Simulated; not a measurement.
## Molecular dynamics of Mn₂As

Input:

```yaml
crystal:
  lattice:
    - [-3.615015, -3.615015, 0.0]
    - [3.615015, -3.615015, 0.0]
    - [0.0, 0.0, 6.334917]
  atoms:
    - { symbol: Mn, position: [0.40620787, 0.77149262, 0.38950698] }
    - { symbol: Mn, position: [0.02370383, 0.35602547, -0.04261611] }
    - { symbol: Mn, position: [0.5139874, 0.50223716, -0.01540508] }
    - { symbol: Mn, position: [0.18413093, 0.09403929, 0.69942989] }
    - { symbol: As, position: [0.30569663, 0.52787663, 0.69072678] }
    - { symbol: As, position: [0.15388318, 0.19679361, 0.3500829] }
    - { symbol: Mn, position: [0.61950114, 0.20611422, 0.37618961] }
    - { symbol: Mn, position: [0.73345056, 0.01472295, 0.07590493] }
    - { symbol: Mn, position: [0.14938339, -0.1655257, 0.05421261] }
    - { symbol: Mn, position: [0.95640347, 0.80252547, 0.68841445] }
    - { symbol: As, position: [0.69334437, 0.23745104, 0.75896701] }
    - { symbol: As, position: [0.76980415, 0.61613203, 0.35493391] }
basis:
  ecutwfc: 420.0
kpoints:
  mp_grid: { grid: [2, 2, 2] }
hamiltonian:
  xc: pbe
  dispersion: d3bj
scf:
  occupations: { method: fermi_dirac, width: 0.36 }
  lower_state_search: "off"
md:
  timestep: 2.25
  n_steps: 120
  ensemble: npt_langevin
  temperature: 2940.0
  initial_velocities: maxwell_boltzmann
  seed: 217608
  friction: 0.005
  pressure: 0.0
  fix_cell: [shape]
```

Command:

```bash
$ dft run input.yaml --threads 1 --pin off --max-ram 3072MiB --backend cpu --events-out ev --progress --plain --runs-dir out
```

It goes on from the last frame of an earlier run, with new velocities.

Output, in part (step lines):

```
md step     0: t =     0.00 fs  T =  2695.0 K  F+E_penalty+E_count = -50615.93713043 eV  E_kin = 4.180268 eV  conserved = -50613.05133053 eV  P_inst = 8.9627 GPa  V = 165.5736 Å³  selection 1  (10 SCF iters)
[... lines left out ...]
```

The steps, from the saved trajectory:

| time (fs) | T (K) | potential energy less start (eV) | conserved less start (meV/atom) | P (GPa) | volume (Å³) |
| --- | --- | --- | --- | --- | --- |
| 0.0 | 2695 | 0.000 | 0.00 | 9.0 | 165.6 |
| 9.0 | 2757 | -0.550 | 0.32 | 7.7 | 165.4 |
| 18.0 | 4011 | -2.043 | -0.53 | 4.6 | 165.5 |
| 27.0 | 4338 | -2.915 | -0.55 | 1.4 | 166.0 |
| 36.0 | 4286 | -2.406 | -0.26 | 1.8 | 166.8 |
| 45.0 | 3896 | -1.482 | 0.08 | 3.4 | 167.4 |
| 54.0 | 4462 | -1.130 | -0.28 | 3.6 | 168.1 |
| 63.0 | 3991 | -0.756 | -0.38 | 2.7 | 168.9 |
| 72.0 | 3233 | -0.184 | -0.01 | 2.7 | 169.5 |
| 81.0 | 3083 | 0.063 | 0.16 | 2.4 | 169.9 |
| 90.0 | 3140 | -0.425 | 0.21 | 0.6 | 169.9 |
| 99.0 | 3387 | -1.373 | -0.04 | -1.8 | 169.8 |
| 108.0 | 3924 | -2.102 | -0.26 | -3.0 | 169.8 |
| 117.0 | 4070 | -2.190 | -0.19 | -2.5 | 169.8 |
| 126.0 | 3915 | -1.795 | 0.01 | 0.1 | 169.5 |
| 135.0 | 3358 | -1.402 | -0.07 | 3.0 | 169.2 |
| 144.0 | 2727 | -0.839 | -0.14 | 6.3 | 168.6 |
| 153.0 | 2271 | -0.016 | 0.06 | 10.5 | 167.7 |
| 162.0 | 2599 | 0.115 | 0.20 | 12.0 | 167.0 |
| 171.0 | 3729 | -0.633 | -0.58 | 9.8 | 166.9 |
| 180.0 | 3757 | -0.853 | -0.58 | 6.4 | 167.1 |
| 189.0 | 3272 | -0.046 | -0.32 | 5.8 | 166.9 |
| 198.0 | 2683 | 0.782 | 0.18 | 6.0 | 167.2 |
| 207.0 | 3174 | 0.680 | -0.29 | 6.2 | 167.8 |
| 216.0 | 2878 | 0.677 | -0.23 | 7.0 | 168.2 |
| 225.0 | 2892 | 0.911 | -0.11 | 8.7 | 169.1 |
| 234.0 | 2964 | 1.043 | -0.14 | 9.6 | 170.5 |
| 243.0 | 2352 | 1.227 | -0.10 | 9.2 | 172.6 |
| 252.0 | 2168 | 1.339 | -0.08 | 7.7 | 175.0 |
| 261.0 | 1930 | 1.314 | -0.08 | 5.0 | 177.9 |
| 270.0 | 1882 | 0.961 | -0.07 | 1.5 | 180.9 |

The run went to its last step. The conserved energy stayed within 0.71 meV per atom of its start (net change -0.066 meV per atom), so the integration is sound. A run of 0.27 ps of so small a system gives no equilibrium averages. Spin polarisation was left off. Limits of this set-up: coarse k mesh, magnetic elements without spin. The cell's volume went from 166 to 181 Å³.

Mean squared displacements from the first frame to the last, about the centre of mass, the cell's change included: Mn 1.86 Å², As 1.45 Å².

Last frame:

```xyz
12
Lattice="-3.7230 -3.7230 0.0000 3.7230 -3.7230 0.0000 0.0000 0.0000 6.5242" Properties=species:S:1:pos:R:3
Mn 1.828 -4.707 2.765
Mn 1.884 -1.465 0.207
Mn 0.183 -3.606 -0.377
Mn 1.200 -3.292 3.770
As 2.308 -3.779 5.687
As 0.626 -1.259 3.093
Mn -0.316 -3.689 2.097
Mn -3.461 -1.783 0.535
Mn -0.509 -1.535 0.925
Mn -0.794 -5.378 4.601
As -2.515 -2.965 5.098
As -0.401 -6.195 2.453
```

The run took 17 min on 1 thread of Arm Neoverse V2, with other jobs on the host, peak memory 0.67 GiB.
